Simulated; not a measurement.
**ZrS: a line through a two-coordinate scan**

Aim: follow the energy of ZrS (Fm-3m, No. 225; 2 atoms in the cell) along one coordinate, length along [111] over the lengths across it, with the other held at volume per atom = 15.40 Å³.

The COD entry's cell or inner coordinates are ideal or old and differ from later refinements, so a difference from it is no clean test against experiment.

Program: an electronic-structure code. Level of theory: DFT PBEsol, scalar-relativistic, plane waves, PAW. These are calculated values, not measurements.

18 further runs of the same task are left out: 1 that didn't finish, 17 set aside as unsound or not needed.

## Step 1: Starting point

Symmetry: Fm-3m, No. 225, cubic system. Conventional cell: a = 5.167 Å, b = 5.167 Å, c = 5.167 Å, α = 90.00°, β = 90.00°, γ = 90.00°. Zr (site symmetry m-3m) is surrounded by 6 S at 2.58 Å. S (site symmetry m-3m) is surrounded by 6 Zr at 2.58 Å.

Structure file:

```cif
data_structure
_symmetry_space_group_name_H-M 'P 1'
_symmetry_Int_Tables_number 1
_cell_length_a 3.6534
_cell_length_b 3.6534
_cell_length_c 3.6534
_cell_angle_alpha 60.000
_cell_angle_beta 60.000
_cell_angle_gamma 60.000
_cell_volume 34.48
loop_
_atom_site_label
_atom_site_type_symbol
_atom_site_fract_x
_atom_site_fract_y
_atom_site_fract_z
_atom_site_occupancy
Zr1 Zr 0.00000 0.00000 0.00000 1
S1 S 0.50000 0.50000 0.50000 1
```

It is the result of an earlier relaxation at this level (volume 17.24 Å³/atom; gap on the mesh: none (metal)).

## Step 2: The scan

The energy is mapped over volume and the cell's shape.

First coordinate, volume per atom: 7 values from 14.48 to 20.00 Å³. Second coordinate, length along [111] over the lengths across it, relative to the cubic cell: 7 values from 0.834 to 1.200.

Nothing else is relaxed (symmetry fixes all fractional coordinates). Energies count from the relaxed crystal. Points are written as (first, second).

## Step 3: The run at (15.40 Å³, 0.834)

Contents of input.yaml:

```yaml
crystal:
  lattice:
    - [-0.2932706042, 2.3503946982, 2.3503946982]
    - [2.3503946982, -0.2932706042, 2.3503946982]
    - [2.3503946982, 2.3503946982, -0.2932706042]
  atoms:
    - { symbol: Zr, position: [0.0, 0.0, 0.0] }
    - { symbol: S, position: [0.5, 0.5, 0.5] }
basis:
  ecutwfc: 420
kpoints:
  mp_grid: { grid: [16, 16, 16] }
hamiltonian:
  xc: pbesol
  pseudopotentials: { kind: paw, paw: { folder: soft_1 } }
scf:
  occupations: { method: gaussian, width: 0.15 }
output:
  forces: true
  stress: true
  eigenvalues: true
```

On the command line:

```bash
$ dft run input.yaml --threads 1 --pin off --max-ram 2048MiB --backend cpu --events-out ev --progress --plain --runs-dir out
```

The program printed, cut to the lines that bear on the results:

```text
Warning: <dir> the record states the generating functional pbe (its physics header spells it `PBE`), which answers neither for hamiltonian.xc's functional nor for the pbesol family's — results may be inconsistent (PPs are generated against a specific XC)
[...]
Warning: RAYON_NUM_THREADS=1 ignored (pool sized by the plan → 1); use --threads N
[...]
Pseudopotentials: kind: paw
Pseudopotential: Zr, paw, valence charge 12, recommended cutoff 420 eV (normal), <dir>
Pseudopotential: S, paw, valence charge 6, recommended cutoff 420 eV (normal), <dir>
Functional definition: PBEsol
[...]
Crystal: 2 atoms, lattice volume = 30.804 Å³
Basis set: ecut = 420 eV, 627 PW (Γ), exchange–correlation on 48×48×48 points (8 copies of the dense FFT grid, shifted against one another)
Bands: 13, of which v1, the nominal top of the filled ones, is band 9 counted from 1 (8 counted from 0)
Symmetry: 12 space group operations
Space group: R-3m (ITA 166), of the structure as read, at distance tolerance 3.1e-5 Å
k-points: 417 of 4096
[...]
SCF iter   1: F=—  HF=-5016.382751 eV  |F-HF|=—  |Δ(HF+E_count)|=         —  Δρ=3.02e-2  dr2=3.38e-1  ethr=3.10e-3  ⟨swp⟩=6.1  Hψ=75583  notcnv=0  defer=35
[...]
SCF iter   7: F=-5016.282927 eV  HF=-5016.282927 eV  |F-HF|=2.06e-10  |Δ(HF+E_count)|=  9.90e-10  Δρ=1.75e-6  dr2=6.56e-10  ethr=2.80e-10  ⟨swp⟩=2.8  Hψ=22561  notcnv=0
[...]
SCF converged after 7 iterations
Free energy (F): -5016.282927 eV
[...]
E sigma→0 (E₀):  -5016.276316 eV
Entropy (-TS):   -0.013221 eV (-6.611 meV/atom)
Fermi energy:    17.200761 eV
[...]
--- Forces (eV/Å), atoms counted from 1 ---
  atom   1  Zr    -0.00000000    -0.00000000    -0.00000000
  atom   2  S      0.00000000     0.00000000    -0.00000000
[...]
--- Stress (GPa, compression-positive) ---
       20.993022       3.247121       3.247121
        3.247121      20.993022       3.247121
        3.247121       3.247121      20.993022
  P = ⅓ Tr σ = 20.9930 GPa (209.930 kbar)
--- Band table (eV; the first three rows and the last of 417) ---
  k-point 0: bands = ["-32.3174", "-10.3631", "-10.3631", "-10.1402", "0.6900", "13.6058", "13.6058", "14.4422", "14.7143", "14.7143", "16.6870", "16.6870", "17.0326", "20.9805", "24.9283", "30.0753", "30.0753"]
[...]
```

Wall time 23 s (1 thread of Arm Neoverse N1, shared host); peak memory 0.44 GiB.

That is 176 meV/atom from the zero.

## Step 4: The run at (15.40 Å³, 0.886)

Changes to input.yaml since step 3:

```diff
@@ -2,5 +2,5 @@
   lattice:
-    - [-0.2932706042, 2.3503946982, 2.3503946982]
-    - [2.3503946982, -0.2932706042, 2.3503946982]
-    - [2.3503946982, 2.3503946982, -0.2932706042]
+    - [-0.1974172643, 2.3933604828, 2.3933604828]
+    - [2.3933604828, -0.1974172643, 2.3933604828]
+    - [2.3933604828, 2.3933604828, -0.1974172643]
   atoms:
```

On the command line:

```bash
$ dft run input.yaml --threads 1 --pin off --max-ram 2048MiB --backend cpu --events-out ev --progress --plain --runs-dir out
```

The program printed, cut to the lines that bear on the results:

```text
[...]
SCF converged after 7 iterations
Free energy (F): -5016.352031 eV
[...]
E sigma→0 (E₀):  -5016.346373 eV
Entropy (-TS):   -0.011316 eV (-5.658 meV/atom)
Fermi energy:    17.203600 eV
[...]
--- Forces (eV/Å), atoms counted from 1 ---
  atom   1  Zr    -0.00000000    -0.00000000     0.00000000
  atom   2  S      0.00000000     0.00000000     0.00000000
[...]
--- Stress (GPa, compression-positive) ---
       21.255388       2.508288       2.508288
        2.508288      21.255388       2.508288
        2.508288       2.508288      21.255388
  P = ⅓ Tr σ = 21.2554 GPa (212.554 kbar)
--- Band table (eV; the first three rows and the last of 417) ---
  k-point 0: bands = ["-32.3026", "-10.3478", "-10.3478", "-10.1717", "0.6834", "13.6012", "13.6012", "14.2284", "14.9579", "14.9579", "16.4956", "16.4956", "16.5293", "20.7107", "24.6072", "30.5195", "30.5195"]
[...]
```

Run time: 23 s. Hardware: 1 thread of Arm Neoverse N1, shared host; peak memory 0.44 GiB.

On the map this point reads 141 meV/atom.

## Step 5: Grid point (15.40 Å³, 0.941)

Changes to input.yaml since step 4:

```diff
@@ -2,5 +2,5 @@
   lattice:
-    - [-0.1974172643, 2.3933604828, 2.3933604828]
-    - [2.3933604828, -0.1974172643, 2.3933604828]
-    - [2.3933604828, 2.3933604828, -0.1974172643]
+    - [-0.0996944888, 2.4392143949, 2.4392143949]
+    - [2.4392143949, -0.0996944888, 2.4392143949]
+    - [2.4392143949, 2.4392143949, -0.0996944888]
   atoms:
```

On the command line:

```bash
$ dft run input.yaml --threads 1 --pin off --max-ram 2048MiB --backend cpu --events-out ev --progress --plain --runs-dir out
```

The program printed, cut to the lines that bear on the results:

```text
Warning: <dir> the record states the generating functional pbe (its physics header spells it `PBE`), which answers neither for hamiltonian.xc's functional nor for the pbesol family's — results may be inconsistent (PPs are generated against a specific XC)
[...]
Warning: RAYON_NUM_THREADS=1 ignored (pool sized by the plan → 1); use --threads N
[...]
Pseudopotentials: kind: paw
Pseudopotential: Zr, paw, valence charge 12, recommended cutoff 420 eV (normal), <dir>
Pseudopotential: S, paw, valence charge 6, recommended cutoff 420 eV (normal), <dir>
Functional definition: PBEsol
[...]
Crystal: 2 atoms, lattice volume = 30.804 Å³
Basis set: ecut = 420 eV, 585 PW (Γ), exchange–correlation on 48×48×48 points (8 copies of the dense FFT grid, shifted against one another)
Bands: 13, of which v1, the nominal top of the filled ones, is band 9 counted from 1 (8 counted from 0)
Symmetry: 12 space group operations
Space group: R-3m (ITA 166), of the structure as read, at distance tolerance 3.1e-5 Å
k-points: 417 of 4096
[...]
SCF iter   1: F=—  HF=-5016.472668 eV  |F-HF|=—  |Δ(HF+E_count)|=         —  Δρ=2.81e-2  dr2=2.63e-1  ethr=3.10e-3  ⟨swp⟩=6.0  Hψ=75271  notcnv=0  defer=9
[...]
SCF iter   7: F=-5016.396866 eV  HF=-5016.396866 eV  |F-HF|=3.72e-10  |Δ(HF+E_count)|=  2.76e-10  Δρ=1.40e-6  dr2=6.15e-10  ethr=9.69e-11  ⟨swp⟩=2.2  Hψ=21664  notcnv=0
[...]
SCF converged after 7 iterations
Free energy (F): -5016.396866 eV
[...]
E sigma→0 (E₀):  -5016.391064 eV
Entropy (-TS):   -0.011604 eV (-5.802 meV/atom)
Fermi energy:    17.207712 eV
[...]
--- Forces (eV/Å), atoms counted from 1 ---
  atom   1  Zr    -0.00000000    -0.00000000    -0.00000000
  atom   2  S     -0.00000000     0.00000000     0.00000000
[...]
--- Stress (GPa, compression-positive) ---
       21.345046       1.338414       1.338414
        1.338414      21.345046       1.338414
        1.338414       1.338414      21.345046
  P = ⅓ Tr σ = 21.3450 GPa (213.450 kbar)
--- Band table (eV; the first three rows and the last of 417) ---
  k-point 0: bands = ["-32.2912", "-10.3212", "-10.3212", "-10.2208", "0.6807", "13.6449", "13.6449", "13.9885", "15.2153", "15.2153", "15.9992", "16.3743", "16.3743", "20.5592", "24.4340", "30.8213", "30.8213"]
[...]
```

It took 23 s on 1 thread of Arm Neoverse N1, shared host; peak memory 0.44 GiB.

On the map this point reads 119 meV/atom.

## Step 6: Variant: scf.algorithm direct_min, ecutwfc left out

Changes to input.yaml since step 5:

```diff
@@ -8,4 +8,2 @@
     - { symbol: S, position: [0.5, 0.5, 0.5] }
-basis:
-  ecutwfc: 420
 kpoints:
@@ -17,5 +15,6 @@
   occupations: { method: gaussian, width: 0.15 }
+  algorithm: direct_min
 output:
   forces: true
+  eigenvalues: true
   stress: true
-  eigenvalues: true
```

On the command line:

```bash
$ dft run input.yaml --threads 1 --pin off --max-ram 2048MiB --backend cpu --events-out ev --progress --plain --runs-dir out
```

The program printed, cut to the lines that bear on the results:

```text
Warning: <dir> the record states the generating functional pbe (its physics header spells it `PBE`), which answers neither for hamiltonian.xc's functional nor for the pbesol family's — results may be inconsistent (PPs are generated against a specific XC)
[...]
Warning: RAYON_NUM_THREADS=1 ignored (pool sized by the plan → 1); use --threads N
[...]
Pseudopotentials: kind: paw
Pseudopotential: Zr, paw, valence charge 12, recommended cutoff 420 eV (normal), <dir>
Pseudopotential: S, paw, valence charge 6, recommended cutoff 420 eV (normal), <dir>
Functional definition: PBEsol
[...]
Crystal: 2 atoms, lattice volume = 30.804 Å³
Basis set: ecut = 420 eV, 585 PW (Γ), exchange–correlation on 48×48×48 points (8 copies of the dense FFT grid, shifted against one another)
Bands: 13, of which v1, the nominal top of the filled ones, is band 9 counted from 1 (8 counted from 0)
Symmetry: 12 space group operations
Space group: R-3m (ITA 166), of the structure as read, at distance tolerance 3.1e-5 Å
k-points: 417 of 4096
[...]
SCF converged after 5 iterations
Stability not checked: this state was not tested for a lower state beside it, because a direct minimisation reached the state, and no test of it is asked (direct_minimisation; see scf.lower_state_search)
Free energy (F): -5016.396866 eV
[...]
E sigma→0 (E₀):  -5016.391064 eV
Entropy (-TS):   -0.011604 eV (-5.802 meV/atom)
Fermi energy:    17.207720 eV
[...]
--- Forces (eV/Å), atoms counted from 1 ---
  atom   1  Zr    -0.00000000     0.00000000     0.00000000
  atom   2  S      0.00000000     0.00000000     0.00000000
[...]
--- Stress (GPa, compression-positive) ---
       21.344915       1.338290       1.338290
        1.338290      21.344915       1.338290
        1.338290       1.338290      21.344915
  P = ⅓ Tr σ = 21.3449 GPa (213.449 kbar)
--- Band table (eV; the first three rows and the last of 417) ---
  k-point 0: bands = ["-32.2911", "-10.3212", "-10.3212", "-10.2208", "0.6807", "13.6448", "13.6448", "13.9885", "15.2153", "15.2153", "15.9992", "16.3743", "16.3743", "20.5592", "24.4340", "30.8213", "30.8213"]
[...]
```

Wall time 54 s (1 thread of Arm Neoverse N1, shared host); peak memory 0.7 GiB.

```
    run     ending  energy change  pressure (GPa)  gap (eV)  force (eV/Å)  cycles  time
 step 5  converged              0            21.3      0.00          0.00       7  23 s
variant  converged   0.0 meV/atom            21.3      0.00          0.00       5  54 s
```

Same state: the changed solver leaves the energy within 0.5 meV/atom. Cost: 5 SCF cycles against 7, 54 s against 23 s.

(Part 1 of 2 ends here.)
